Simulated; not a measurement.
# C₂H₃BClFO: a spread of methods and bases, part 2 of 2

Gaussian basis; the settings change from run to run.

### Step 7. PBE0-DH/ANO-RCC-VTZP

Options: density fitting with cc-pVTZ-jkfit, high accuracy.

in.yaml reads:

```yaml
crystal:
  periodic: [false, false, false]
  atoms:
    - {symbol: C, position_ang: [0.537952, -1.402719, -0.012783]}
    - {symbol: C, position_ang: [0.172586, -0.478131, 0.855858]}
    - {symbol: O, position_ang: [-0.610501, 0.614063, 0.583185]}
    - {symbol: B, position_ang: [-0.534388, 1.399481, -0.506650]}
    - {symbol: F, position_ang: [0.379011, 1.234489, -1.445431]}
    - {symbol: Cl, position_ang: [-1.683192, 2.708640, -0.672100]}
    - {symbol: H, position_ang: [1.131686, -2.238036, 0.332297]}
    - {symbol: H, position_ang: [0.268888, -1.362267, -1.060018]}
    - {symbol: H, position_ang: [0.426359, -0.521819, 1.908442]}
basis:
  gaussian: {orbitals: ANO-RCC-VTZP, fitting: {mean_field: cc-pVTZ-jkfit}}
hamiltonian: {xc: {name: PBE0-DH}}
accuracy: high
output: {forces: true}
```

Run with:

```
> dft run in.yaml --threads 4 --pin off --events-out ev --progress --plain --max-ram 10444MiB
```

Standard output, shortened:

```text
Functional definition: PBE0-DH
  name "PBE0-DH"
  cite "Brémond & Adamo, J. Chem. Phys. 135, 024106 (2011) doi:10.1063/1.3604569"
  cite "Perdew, Burke & Ernzerhof, Phys. Rev. Lett. 77, 3865 (1996) doi:10.1103/PhysRevLett.77.3865"
[...]
606 factors; integrals over basis functions are off by at most 4.2e-1 eV
[...]
mean field -20119.08739247 eV, -739.3628244662 hartree, gradient 3.0e-8 eV, S^2 0.000000; 0 other end points of the search recorded, 0 dependent functions left out
10 core orbitals not correlated: weight in the atoms' cores, before any rotation towards them, 1.000 or more for the frozen orbitals, at most 0.000 for the correlated occupied ones
reference -20119.08739535 eV, -739.3628245718 hartree; 17, 17 occupied and 199, 199 virtual orbitals, 606 factors
second order -35.94433409 eV of doubles, -0.00000000 eV of singles
[...]
Total energy: -20123.58043711 eV, -739.5279408111 hartree
Relativity: scalar
Atom 0 at     0.537952    -1.402719    -0.012783 Å, force    -0.015851     0.021698     0.004435 eV/Å
Atom 1 at     0.172586    -0.478131     0.855858 Å, force     0.024691    -0.017370     0.010830 eV/Å
Atom 2 at    -0.610501     0.614063     0.583185 Å, force     0.080299     0.022994    -0.173520 eV/Å
Atom 3 at    -0.534388     1.399481    -0.506650 Å, force     0.140151    -0.128707     0.003146 eV/Å
Atom 4 at     0.379011     1.234489    -1.445431 Å, force    -0.210484     0.034981     0.211687 eV/Å
Atom 5 at    -1.683192     2.708640    -0.672100 Å, force     0.077933    -0.085602     0.005183 eV/Å
Atom 6 at     1.131686    -2.238036     0.332297 Å, force    -0.088842     0.137911    -0.035000 eV/Å
Atom 7 at     0.268888    -1.362267    -1.060018 Å, force     0.033793     0.007376     0.158050 eV/Å
Atom 8 at     0.426359    -0.521819     1.908442 Å, force    -0.041691     0.006718    -0.184811 eV/Å
Dipole moment:     0.164909    -0.309541     0.152943 e Å
```

Run time: 30 s. Hardware: 4 threads of Arm Neoverse V1, shared host; peak memory 0.73 GiB.

Largest force 0.301 eV/Å, dipole 1.84 D.

### Step 8. PBE/STO-3G

This run has atoms shaken by 0.08 Å, relativity set to none.

in.yaml reads:

```yaml
crystal:
  periodic: [false, false, false]
  atoms:
    - {symbol: C, position_ang: [0.597030, -1.396237, 0.021119]}
    - {symbol: C, position_ang: [0.221596, -0.374255, 0.789618]}
    - {symbol: O, position_ang: [-0.638844, 0.581404, 0.569114]}
    - {symbol: B, position_ang: [-0.529592, 1.346622, -0.531452]}
    - {symbol: F, position_ang: [0.355521, 1.179329, -1.490345]}
    - {symbol: Cl, position_ang: [-1.769452, 2.734414, -0.841444]}
    - {symbol: H, position_ang: [1.125337, -2.176729, 0.263081]}
    - {symbol: H, position_ang: [0.218156, -1.362738, -1.162813]}
    - {symbol: H, position_ang: [0.524194, -0.544979, 2.037728]}
basis:
  gaussian: {orbitals: STO-3G}
hamiltonian: {xc: {name: PBE}, pseudopotentials: {relativity: none}}
output: {forces: true}
```

Same command.

Standard output, shortened:

```text
Functional definition: PBE
  name "PBE"
  cite "Perdew, Burke & Ernzerhof, Phys. Rev. Lett. 77, 3865 (1996) doi:10.1103/PhysRevLett.77.3865"
  parent pbe
[...]
497 factors; integrals over basis functions are off by at most 4.2e-5 eV
[...]
mean field -19835.12827204 eV, -728.9275192646 hartree, gradient 2.0e-5 eV, S^2 0.000000; 0 other end points of the search recorded, 0 dependent functions left out
[...]
reference -19835.12829355 eV, -728.9275200550 hartree; 27, 27 occupied and 10, 10 virtual orbitals, 497 factors
Total energy: -19835.12829355 eV, -728.9275200550 hartree
Atom 0 at     0.597030    -1.396237     0.021119 Å, force    -5.198225     5.373163    -7.420115 eV/Å
Atom 1 at     0.221596    -0.374255     0.789618 Å, force     4.413972    -5.566130     7.118273 eV/Å
Atom 2 at    -0.638844     0.581404     0.569114 Å, force    -3.535690     3.683034     0.305083 eV/Å
Atom 3 at    -0.529592     1.346622    -0.531452 Å, force    -1.333408     2.403232    -2.218421 eV/Å
Atom 4 at     0.355521     1.179329    -1.490345 Å, force     0.578046    -0.118007    -0.249679 eV/Å
Atom 5 at    -1.769452     2.734414    -0.841444 Å, force     0.757422    -1.084109     0.611272 eV/Å
Atom 6 at     1.125337    -2.176729     0.263081 Å, force     4.029468    -5.514405     2.184391 eV/Å
Atom 7 at     0.218156    -1.362738    -1.162813 Å, force     1.272635    -0.285529     3.574130 eV/Å
Atom 8 at     0.524194    -0.544979     2.037728 Å, force    -0.984220     1.108750    -3.904934 eV/Å
Dipole moment:     0.406774    -0.429508     0.088305 e Å
```

It took 0.55 s on 4 threads of Arm Neoverse V1, shared host.

Largest force 10.533 eV/Å, dipole 2.87 D.

### Step 9. CAM-B3LYP/STO-3G

Set apart from the defaults: D4 dispersion, high accuracy.

in.yaml reads:

```yaml
crystal:
  periodic: [false, false, false]
  atoms:
    - {symbol: C, position_ang: [0.537952, -1.402719, -0.012783]}
    - {symbol: C, position_ang: [0.172586, -0.478131, 0.855858]}
    - {symbol: O, position_ang: [-0.610501, 0.614063, 0.583185]}
    - {symbol: B, position_ang: [-0.534388, 1.399481, -0.506650]}
    - {symbol: F, position_ang: [0.379011, 1.234489, -1.445431]}
    - {symbol: Cl, position_ang: [-1.683192, 2.708640, -0.672100]}
    - {symbol: H, position_ang: [1.131686, -2.238036, 0.332297]}
    - {symbol: H, position_ang: [0.268888, -1.362267, -1.060018]}
    - {symbol: H, position_ang: [0.426359, -0.521819, 1.908442]}
basis:
  gaussian: {orbitals: STO-3G}
hamiltonian: {xc: {name: CAM-B3LYP}, dispersion: d4}
accuracy: high
output: {forces: true}
```

The command is unchanged.

Standard output, shortened:

```text
Functional definition: CAM-B3LYP
  name "CAM-B3LYP"
  cite "Yanai, Tew & Handy, Chem. Phys. Lett. 393, 51 (2004) doi:10.1016/j.cplett.2004.06.011"
  cite "Iikura, Tsuneda, Yanai & Hirao, J. Chem. Phys. 115, 3540 (2001) doi:10.1063/1.1383587"
  cite "Becke, Phys. Rev. A 38, 3098 (1988) doi:10.1103/PhysRevA.38.3098"
  cite "Lee, Yang & Parr, Phys. Rev. B 37, 785 (1988) doi:10.1103/PhysRevB.37.785"
  cite "Vosko, Wilk & Nusair, Can. J. Phys. 58, 1200 (1980) doi:10.1139/p80-159"
[...]
  # Exact exchange under (alpha + beta erf(omega r))/r, Becke's under what is left of 1/r.
[...]
768 factors; integrals over basis functions are off by at most 4.5e-8 eV
269 factors; integrals over basis functions are off by at most 8.6e-10 eV
[...]
mean field -19846.60194088 eV, -729.3491688175 hartree, gradient 4.3e-8 eV, S^2 0.000000; 0 other end points of the search recorded, 0 dependent functions left out
[...]
Total energy: -19846.76473013 eV, -729.3551512119 hartree
Atom 0 at     0.537952    -1.402719    -0.012783 Å, force     0.264488    -0.505795    -0.241533 eV/Å
Atom 1 at     0.172586    -0.478131     0.855858 Å, force     0.503693    -0.377617     0.100677 eV/Å
Atom 2 at    -0.610501     0.614063     0.583185 Å, force    -1.391212     1.253171     0.449718 eV/Å
Atom 3 at    -0.534388     1.399481    -0.506650 Å, force     1.474739    -0.962930    -0.829470 eV/Å
Atom 4 at     0.379011     1.234489    -1.445431 Å, force    -0.074801    -0.039801     0.140986 eV/Å
Atom 5 at    -1.683192     2.708640    -0.672100 Å, force    -1.142150     1.167583     0.004777 eV/Å
Atom 6 at     1.131686    -2.238036     0.332297 Å, force     0.204057    -0.384810     0.008274 eV/Å
Atom 7 at     0.268888    -1.362267    -1.060018 Å, force    -0.071112     0.011725    -0.408161 eV/Å
Atom 8 at     0.426359    -0.521819     1.908442 Å, force     0.232298    -0.161526     0.774731 eV/Å
Dipole moment:     0.382731    -0.462940     0.086683 e Å
```

It took 1.5 s on 4 threads of Arm Neoverse V1, shared host.

Largest force 1.947 eV/Å, dipole 2.91 D.

### Step 10. r2SCAN50/def2-mTZVP

Set apart from the defaults: density fitting with def2-universal-jkfit, D3(BJ) dispersion.

in.yaml, as its differences from that of step 9:

```diff
@@ -13,5 +13,3 @@
 basis:
-  gaussian: {orbitals: STO-3G}
-hamiltonian: {xc: {name: CAM-B3LYP}, dispersion: d4}
-accuracy: high
-output: {forces: true}
+  gaussian: {orbitals: def2-mTZVP, fitting: {mean_field: def2-universal-jkfit}}
+hamiltonian: {xc: {name: r2SCAN50}, dispersion: d3bj}
```

Launched as before.

Standard output, shortened:

```text
Warning: the engine holds no damping parameters fitted to this dispersion correction and functional, so the run takes those fitted to r2scan50 beside the three-body term, which d3bj leaves out (hamiltonian.dispersion, under Limitations)
Functional definition: r2SCAN50
  name "r2SCAN50"
  cite "Bursch, Neugebauer, Ehlert & Grimme, J. Chem. Phys. 156, 134105 (2022) doi:10.1063/5.0086040"
  cite "Furness, Kaplan, Ning, Perdew & Sun, J. Phys. Chem. Lett. 11, 8208 (2020) doi:10.1021/acs.jpclett.0c02405"
  cite "Furness, Kaplan, Ning, Perdew & Sun, J. Phys. Chem. Lett. 11, 9248 (2020) doi:10.1021/acs.jpclett.0c03077"
  parent r2scan
[...]
561 factors; integrals over basis functions are off by at most 1.6e0 eV
[...]
mean field -20085.35845883 eV, -738.1233090172 hartree, gradient 1.4e-5 eV, S^2 0.000000; 0 other end points of the search recorded, 0 dependent functions left out
reference -20085.35846559 eV, -738.1233092656 hartree; 27, 27 occupied and 104, 104 virtual orbitals, 561 factors
Total energy: -20085.42316864 eV, -738.1256870588 hartree
```

Run time: 2.2 s. Hardware: 4 threads of Arm Neoverse V1, shared host.

### Step 11. The runs in one table

| level | charge | multiplicity | geometry | functions | energy (eV) | time |
| --- | --- | --- | --- | --- | --- | --- |
| r2SCAN50/cc-pVTZ-DK | 0 | 1 | relaxed | 226 | -20129.081 | 7 s |
| B2PLYP/aug-pcseg-2 | 0 | 3 | relaxed | 349 | -20079.269 | 1.7 min |
| r2SCAN/aug-cc-pVDZ | 1 | 2 | relaxed | 169 | -20075.460 | 14 s |
| RPBE/def2-TZVPP | 0 | 3 | relaxed | 239 | -20087.247 | 15 s |
| revPBE/STO-3G | 0 | 1 | scaled | 37 | -19845.757 | 0.4 s |
| PBE0-DH/ANO-RCC-VTZP | 0 | 1 | relaxed | 226 | -20123.580 | 30 s |
| PBE/STO-3G | 0 | 1 | shaken | 37 | -19835.128 | 0.55 s |
| CAM-B3LYP/STO-3G | 0 | 1 | relaxed | 37 | -19846.765 | 1.5 s |
| r2SCAN50/def2-mTZVP | 0 | 1 | relaxed | 131 | -20085.423 | 2.2 s |

### Step 12. Results

This closing draws on all 2 parts.

| quantity | value |
| --- | --- |
| runs | 9 |
| quickest | revPBE/STO-3G, 0.4 s |
| slowest | B2PLYP/aug-pcseg-2, 1.7 min |
| spread of total energies, same state and geometry | 282.3 eV |
| dipole, same state and geometry | 1.84 to 2.91 D |

**Reading.** B2PLYP/aug-pcseg-2 took 261 times as long as revPBE/STO-3G. The jobs differ in tasks and options as well as level. Total energies at one charge and spin differ by 282 eV between levels, so only differences within one level mean anything. Some of these runs are scalar-relativistic and others not, which shifts the totals of all-electron atoms past neon by several eV an atom and more; core potentials, where a basis has them, take the core out of the total altogether. At the PBE0-D4/def2-TZVP geometry and in the same state, the sound runs without point charges leave forces up to 1.95 eV/Å (CAM-B3LYP/STO-3G), against 10.5 eV/Å where the atoms were moved. At that geometry and state the dipole changes by 59 % between the lowest and highest value.
